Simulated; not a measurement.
# WO2 (triplet): PBE, r2SCAN, PBE0, B3LYP, wB97M-V, B2PLYP over vertical spin and charge gaps, def2-SVP

How well do these functionals follow the top wave-function level for WO2 (triplet) over vertical spin and charge gaps?

Method: def2-SVP, all electrons in the functionals, frozen cores in the correlation of double hybrids and RPA; program: unnamed code, Gaussian basis.

To be run: PBE, r2SCAN, PBE0, B3LYP, wB97M-V, B2PLYP, at charge 0, triplet; charge 0, singlet; charge 0, quintet; charge 1, doublet; charge 1, quartet.

6 further runs of the same task are left out: 6 set aside as unsound or not needed.

### Step 1. The system

The geometry is a PBE0/def2-TZVP stationary point (not a proven minimum). No spin-orbit coupling is included. Elements past krypton take def2 core potentials.

3 atoms, charge 0, spin multiplicity 3.

Atoms are counted from 1 here; the program's logs count them from 0.

Bond lengths: W1–O2 1.703 Å, W1–O3 1.703 Å. Angles: O2–W1–O3 113.0°.

No dispersion term is added; wB97M-V holds VV10 nonlocal correlation. B3LYP takes the VWN-RPA correlation.

The geometry shown and the zero of energy belong to the point charge 0, triplet. The yardstick, UCCSD(T), and other wave-function levels (R restricted, U unrestricted, valence and pair active spaces) come from earlier runs.

### Step 2. PBE, charge 0, triplet

File in.yaml:

```yaml
crystal:
  periodic: [false, false, false]
  atoms:
    - {symbol: W, position_ang: [0.000000, -0.139384, 0.000000]}
    - {symbol: O, position_ang: [0.000000, 0.800789, -1.419934]}
    - {symbol: O, position_ang: [0.000000, 0.800789, 1.419934]}
basis:
  gaussian: {orbitals: def2-SVP}
magnetization: {spin_polarized: true, initial_magnetization: 2}
hamiltonian: {xc: {name: PBE}}
output: {orbitals: {seedname: orbitals}}
```

Launch:

```console
$ dft run in.yaml --threads 1 --pin off --events-out ev --progress --plain --max-ram 4096MiB --backend cpu
```

The log of the run (excerpt; [...] marks lines left out):

```text
Functional definition: PBE
  name "PBE"
  cite "Perdew, Burke & Ernzerhof, Phys. Rev. Lett. 77, 3865 (1996) doi:10.1103/PhysRevLett.77.3865"
  parent pbe
[...]
593 factors; their error is unknown
[...]
mean field -5913.79936790 eV, -217.3281182533 hartree, gradient 1.5e-5 eV, S^2 2.010510; 4 other end points of the search recorded, 0 dependent functions left out
reference -5913.79941194 eV, -217.3281198714 hartree; 16, 14 occupied and 44, 46 virtual orbitals, 593 factors
Total energy: -5913.79941194 eV, -217.3281198714 hartree
```

Wall time 3.2 s (1 thread of AMD EPYC 7R13, shared host).

From the report: ⟨S²⟩ of the determinant 2.011 (pure triplet: 2.00).

### Step 3. PBE, charge 0, singlet

Edit in.yaml of step 2 so:

```diff
@@ -8,3 +8,3 @@
   gaussian: {orbitals: def2-SVP}
-magnetization: {spin_polarized: true, initial_magnetization: 2}
+magnetization: {spin_polarized: true, initial_magnetization: 0}
 hamiltonian: {xc: {name: PBE}}
```

The command is unchanged.

The log of the run (excerpt; [...] marks lines left out):

```text
Functional definition: PBE
  name "PBE"
  cite "Perdew, Burke & Ernzerhof, Phys. Rev. Lett. 77, 3865 (1996) doi:10.1103/PhysRevLett.77.3865"
  parent pbe
[...]
593 factors; their error is unknown
[...]
mean field -5914.07722246 eV, -217.3383292198 hartree, gradient 6.6e-6 eV, S^2 0.366984; 10 other end points of the search recorded, 0 dependent functions left out
reference -5914.07726670 eV, -217.3383308455 hartree; 15, 15 occupied and 45, 45 virtual orbitals, 593 factors
Total energy: -5914.07726670 eV, -217.3383308455 hartree
```

It took 7.5 s on 1 thread of AMD EPYC 7R13, shared host.

From the report: ⟨S²⟩ of the determinant 0.367 (pure singlet: 0.00).

From charge 0, triplet: -6.4 kcal/mol.

### Step 4. PBE, charge 0, quintet

Edit in.yaml of step 3 so:

```diff
@@ -8,3 +8,3 @@
   gaussian: {orbitals: def2-SVP}
-magnetization: {spin_polarized: true, initial_magnetization: 0}
+magnetization: {spin_polarized: true, initial_magnetization: 4}
 hamiltonian: {xc: {name: PBE}}
```

The command is unchanged.

The log of the run (excerpt; [...] marks lines left out):

```text
Functional definition: PBE
  name "PBE"
  cite "Perdew, Burke & Ernzerhof, Phys. Rev. Lett. 77, 3865 (1996) doi:10.1103/PhysRevLett.77.3865"
  parent pbe
[...]
593 factors; their error is unknown
[...]
mean field -5910.23867266 eV, -217.1972651165 hartree, gradient 4.2e-5 eV, S^2 6.005406; 13 other end points of the search recorded, 0 dependent functions left out
reference -5910.23871657 eV, -217.1972667302 hartree; 17, 13 occupied and 43, 47 virtual orbitals, 593 factors
Total energy: -5910.23871657 eV, -217.1972667302 hartree
```

Wall time 12 s (1 thread of AMD EPYC 7R13, shared host).

From the report: ⟨S²⟩ of the determinant 6.005 (pure quintet: 6.00).

From charge 0, triplet: +82.1 kcal/mol.

### Step 5. PBE, charge 1, doublet

Edit in.yaml of step 4 so:

```diff
@@ -8,3 +8,4 @@
   gaussian: {orbitals: def2-SVP}
-magnetization: {spin_polarized: true, initial_magnetization: 4}
+total_charge: 1
+magnetization: {spin_polarized: true, initial_magnetization: 1}
 hamiltonian: {xc: {name: PBE}}
```

Launched as before.

The log of the run (excerpt; [...] marks lines left out):

```text
Functional definition: PBE
  name "PBE"
  cite "Perdew, Burke & Ernzerhof, Phys. Rev. Lett. 77, 3865 (1996) doi:10.1103/PhysRevLett.77.3865"
  parent pbe
[...]
593 factors; their error is unknown
[...]
mean field -5905.53158033 eV, -217.0242826641 hartree, gradient 6.2e-5 eV, S^2 0.764780; 3 other end points of the search recorded, 0 dependent functions left out
reference -5905.53163345 eV, -217.0242846163 hartree; 15, 14 occupied and 45, 46 virtual orbitals, 593 factors
Total energy: -5905.53163345 eV, -217.0242846163 hartree
```

Wall time 2.9 s (1 thread of AMD EPYC 7R13, shared host).

From the report: ⟨S²⟩ of the determinant 0.765 (pure doublet: 0.75).

From charge 0, triplet: +190.7 kcal/mol.

### Step 6. PBE, charge 1, quartet

Edit in.yaml of step 5 so:

```diff
@@ -9,3 +9,3 @@
 total_charge: 1
-magnetization: {spin_polarized: true, initial_magnetization: 1}
+magnetization: {spin_polarized: true, initial_magnetization: 3}
 hamiltonian: {xc: {name: PBE}}
```

Launched as before.

The log of the run (excerpt; [...] marks lines left out):

```text
Functional definition: PBE
  name "PBE"
  cite "Perdew, Burke & Ernzerhof, Phys. Rev. Lett. 77, 3865 (1996) doi:10.1103/PhysRevLett.77.3865"
  parent pbe
[...]
593 factors; their error is unknown
[...]
mean field -5902.74269543 eV, -216.9217930343 hartree, gradient 1.6e-5 eV, S^2 3.757358; 14 other end points of the search recorded, 0 dependent functions left out
reference -5902.74274675 eV, -216.9217949205 hartree; 16, 13 occupied and 44, 47 virtual orbitals, 593 factors
Total energy: -5902.74274675 eV, -216.9217949205 hartree
```

Wall time 9.5 s (1 thread of AMD EPYC 7R13, shared host).

From the report: ⟨S²⟩ of the determinant 3.757 (pure quartet: 3.75).

From charge 0, triplet: +255.0 kcal/mol.

### Step 7. r2SCAN, charge 0, triplet

File in.yaml:

```yaml
crystal:
  periodic: [false, false, false]
  atoms:
    - {symbol: W, position_ang: [0.000000, -0.139384, 0.000000]}
    - {symbol: O, position_ang: [0.000000, 0.800789, -1.419934]}
    - {symbol: O, position_ang: [0.000000, 0.800789, 1.419934]}
basis:
  gaussian: {orbitals: def2-SVP}
magnetization: {spin_polarized: true, initial_magnetization: 2}
hamiltonian: {xc: {name: r2SCAN}}
output: {forces: true}
```

The command is unchanged.

The log of the run:

```text
Functional definition: r2SCAN
  name "r2SCAN"
  cite "Furness, Kaplan, Ning, Perdew & Sun, J. Phys. Chem. Lett. 11, 8208 (2020) doi:10.1021/acs.jpclett.0c02405"
  cite "Furness, Kaplan, Ning, Perdew & Sun, J. Phys. Chem. Lett. 11, 9248 (2020) doi:10.1021/acs.jpclett.0c03077"
  parent r2scan
  parameter k0 = 0.174
  parameter k1 = 0.065
  parameter a1 = 4.9479
  exchange = r2scan_x(k0 = k0, k1 = k1, a1 = a1)
  correlation = r2scan_c
593 factors; their error is unknown
mean field evaluation 1: about -5901.0431 eV, gradient 6.2e1 eV
mean field evaluation 2: about -5609.9217 eV, gradient 2.3e2 eV
mean field evaluation 4: about -5915.0585 eV, gradient 9.5e0 eV
mean field evaluation 8: about -5915.5293 eV, gradient 1.1e-1 eV
mean field evaluation 16: about -5915.4984 eV, gradient 2.0e-4 eV
mean field evaluation 32: about -5914.9222 eV, gradient 6.3e-6 eV
mean field -5915.49836183 eV, -217.3905551286 hartree, gradient 1.5e-5 eV, S^2 2.014780; 4 other end points of the search recorded, 0 dependent functions left out
the calculation of the forces begins
reference -5915.49839047 eV, -217.3905561811 hartree; 16, 14 occupied and 44, 46 virtual orbitals, 593 factors
Total energy: -5915.49839047 eV, -217.3905561811 hartree
Atom 0 at     0.000000    -0.139384     0.000000 Å, force    -0.000000    -1.047582     0.000000 eV/Å
Atom 1 at     0.000000     0.800789    -1.419934 Å, force     0.000000     0.523791    -0.701109 eV/Å
Atom 2 at     0.000000     0.800789     1.419934 Å, force     0.000000     0.523791     0.701109 eV/Å
Dipole moment:     0.000000    -0.871036    -0.000000 e Å
```

Wall time 10 s (1 thread of AMD EPYC 7R13, shared host).

From the report: ⟨S²⟩ of the determinant 2.015 (pure triplet: 2.00).

### Step 8. r2SCAN, charge 0, singlet

Edit in.yaml of step 7 so:

```diff
@@ -8,4 +8,3 @@
   gaussian: {orbitals: def2-SVP}
-magnetization: {spin_polarized: true, initial_magnetization: 2}
+magnetization: {spin_polarized: true, initial_magnetization: 0}
 hamiltonian: {xc: {name: r2SCAN}}
-output: {forces: true}
```

Same command.

The log of the run (excerpt; [...] marks lines left out):

```text
Functional definition: r2SCAN
  name "r2SCAN"
  cite "Furness, Kaplan, Ning, Perdew & Sun, J. Phys. Chem. Lett. 11, 8208 (2020) doi:10.1021/acs.jpclett.0c02405"
  cite "Furness, Kaplan, Ning, Perdew & Sun, J. Phys. Chem. Lett. 11, 9248 (2020) doi:10.1021/acs.jpclett.0c03077"
  parent r2scan
[...]
593 factors; their error is unknown
[...]
mean field -5915.59632226 eV, -217.3941551080 hartree, gradient 2.0e-5 eV, S^2 0.696681; 5 other end points of the search recorded, 0 dependent functions left out
reference -5915.59635038 eV, -217.3941561412 hartree; 15, 15 occupied and 45, 45 virtual orbitals, 593 factors
Total energy: -5915.59635038 eV, -217.3941561412 hartree
```

Run time: 19 s. Hardware: 1 thread of AMD EPYC 7R13, shared host.

From the report: ⟨S²⟩ of the determinant 0.697 (pure singlet: 0.00). The determinant is far from a pure spin state, so its energy mixes those of several spin states (harmless only where they are near-degenerate, as at dissociation).

From charge 0, triplet: -2.3 kcal/mol.

### Step 9. r2SCAN, charge 0, quintet

Edit in.yaml of step 8 so:

```diff
@@ -8,3 +8,3 @@
   gaussian: {orbitals: def2-SVP}
-magnetization: {spin_polarized: true, initial_magnetization: 0}
+magnetization: {spin_polarized: true, initial_magnetization: 4}
 hamiltonian: {xc: {name: r2SCAN}}
```

The command is unchanged.

The log of the run (excerpt; [...] marks lines left out):

```text
Functional definition: r2SCAN
  name "r2SCAN"
  cite "Furness, Kaplan, Ning, Perdew & Sun, J. Phys. Chem. Lett. 11, 8208 (2020) doi:10.1021/acs.jpclett.0c02405"
  cite "Furness, Kaplan, Ning, Perdew & Sun, J. Phys. Chem. Lett. 11, 9248 (2020) doi:10.1021/acs.jpclett.0c03077"
  parent r2scan
[...]
593 factors; their error is unknown
[...]
mean field -5912.09952583 eV, -217.2656502094 hartree, gradient 5.8e-5 eV, S^2 6.011010; 12 other end points of the search recorded, 0 dependent functions left out
reference -5912.09955558 eV, -217.2656513025 hartree; 17, 13 occupied and 43, 47 virtual orbitals, 593 factors
Total energy: -5912.09955558 eV, -217.2656513025 hartree
```

Wall time 26 s (1 thread of AMD EPYC 7R13, shared host).

From the report: ⟨S²⟩ of the determinant 6.011 (pure quintet: 6.00).

From charge 0, triplet: +78.4 kcal/mol.

### Step 10. r2SCAN, charge 1, doublet

Edit in.yaml of step 9 so:

```diff
@@ -8,3 +8,4 @@
   gaussian: {orbitals: def2-SVP}
-magnetization: {spin_polarized: true, initial_magnetization: 4}
+total_charge: 1
+magnetization: {spin_polarized: true, initial_magnetization: 1}
 hamiltonian: {xc: {name: r2SCAN}}
```

The command is unchanged.

The log of the run (excerpt; [...] marks lines left out):

```text
Functional definition: r2SCAN
  name "r2SCAN"
  cite "Furness, Kaplan, Ning, Perdew & Sun, J. Phys. Chem. Lett. 11, 8208 (2020) doi:10.1021/acs.jpclett.0c02405"
  cite "Furness, Kaplan, Ning, Perdew & Sun, J. Phys. Chem. Lett. 11, 9248 (2020) doi:10.1021/acs.jpclett.0c03077"
  parent r2scan
[...]
593 factors; their error is unknown
[...]
mean field -5907.00855715 eV, -217.0785605610 hartree, gradient 4.7e-5 eV, S^2 0.777833; 2 other end points of the search recorded, 0 dependent functions left out
reference -5907.00858671 eV, -217.0785616473 hartree; 15, 14 occupied and 45, 46 virtual orbitals, 593 factors
Total energy: -5907.00858671 eV, -217.0785616473 hartree
```

Wall time 4.1 s (1 thread of AMD EPYC 7R13, shared host).

From the report: ⟨S²⟩ of the determinant 0.778 (pure doublet: 0.75).

From charge 0, triplet: +195.8 kcal/mol.

### Step 11. r2SCAN, charge 1, quartet

Edit in.yaml of step 10 so:

```diff
@@ -9,3 +9,3 @@
 total_charge: 1
-magnetization: {spin_polarized: true, initial_magnetization: 1}
+magnetization: {spin_polarized: true, initial_magnetization: 3}
 hamiltonian: {xc: {name: r2SCAN}}
```

The command is unchanged.

The log of the run (excerpt; [...] marks lines left out):

```text
Functional definition: r2SCAN
  name "r2SCAN"
  cite "Furness, Kaplan, Ning, Perdew & Sun, J. Phys. Chem. Lett. 11, 8208 (2020) doi:10.1021/acs.jpclett.0c02405"
  cite "Furness, Kaplan, Ning, Perdew & Sun, J. Phys. Chem. Lett. 11, 9248 (2020) doi:10.1021/acs.jpclett.0c03077"
  parent r2scan
[...]
593 factors; their error is unknown
[...]
mean field -5904.46121800 eV, -216.9849475741 hartree, gradient 2.0e-5 eV, S^2 3.770221; 10 other end points of the search recorded, 0 dependent functions left out
reference -5904.46124903 eV, -216.9849487142 hartree; 16, 13 occupied and 44, 47 virtual orbitals, 593 factors
Total energy: -5904.46124903 eV, -216.9849487142 hartree
```

Wall time 18 s (1 thread of AMD EPYC 7R13, shared host).

From the report: ⟨S²⟩ of the determinant 3.770 (pure quartet: 3.75).

From charge 0, triplet: +254.5 kcal/mol.

### Step 12. PBE0, charge 0, triplet

Edit in.yaml of step 11 so:

```diff
@@ -8,4 +8,4 @@
   gaussian: {orbitals: def2-SVP}
-total_charge: 1
-magnetization: {spin_polarized: true, initial_magnetization: 3}
-hamiltonian: {xc: {name: r2SCAN}}
+magnetization: {spin_polarized: true, initial_magnetization: 2}
+hamiltonian: {xc: {name: PBE0}}
+output: {forces: true, orbitals: {seedname: orbitals}}
```

Launched as before.

The log of the run:

```text
Functional definition: PBE0
  name "PBE0"
  cite "Adamo & Barone, J. Chem. Phys. 110, 6158 (1999) doi:10.1063/1.478522"
  cite "Perdew, Burke & Ernzerhof, Phys. Rev. Lett. 77, 3865 (1996) doi:10.1103/PhysRevLett.77.3865"
  parent pbe
  parameter a = 0.25
  parameter kappa = 0.804
  parameter beta = 0.06672455060314922
  exchange = (1 - a)*pbe_x(kappa = kappa, mu = beta*pi^2/3) + a*exact_x
  correlation = pbe_c(beta = beta)
569 factors; integrals over basis functions are off by at most 7.4e-4 eV
mean field evaluation 1: about -5897.9054 eV, gradient 5.9e1 eV
mean field evaluation 2: about -5665.4082 eV, gradient 2.2e2 eV
mean field evaluation 4: about -5911.2603 eV, gradient 5.0e0 eV
mean field evaluation 8: about -5911.4986 eV, gradient 2.3e-1 eV
mean field evaluation 16: about -5911.4999 eV, gradient 2.9e-4 eV
mean field -5911.49994311 eV, -217.2436159509 hartree, gradient 2.6e-5 eV, S^2 2.013265; 1 other end points of the search recorded, 0 dependent functions left out
the calculation of the forces begins
reference -5911.49997706 eV, -217.2436171983 hartree; 16, 14 occupied and 44, 46 virtual orbitals, 569 factors
Total energy: -5911.49997706 eV, -217.2436171983 hartree
Atom 0 at     0.000000    -0.139384     0.000000 Å, force    -0.000000    -0.219813    -0.000000 eV/Å
Atom 1 at     0.000000     0.800789    -1.419934 Å, force     0.000000     0.109906    -0.190941 eV/Å
Atom 2 at     0.000000     0.800789     1.419934 Å, force     0.000000     0.109906     0.190941 eV/Å
Dipole moment:     0.000000    -0.919563    -0.000000 e Å
```

Wall time 3 s (1 thread of AMD EPYC 7R13, shared host).

From the report: ⟨S²⟩ of the determinant 2.013 (pure triplet: 2.00).

(Continued in part 2 of 3.)
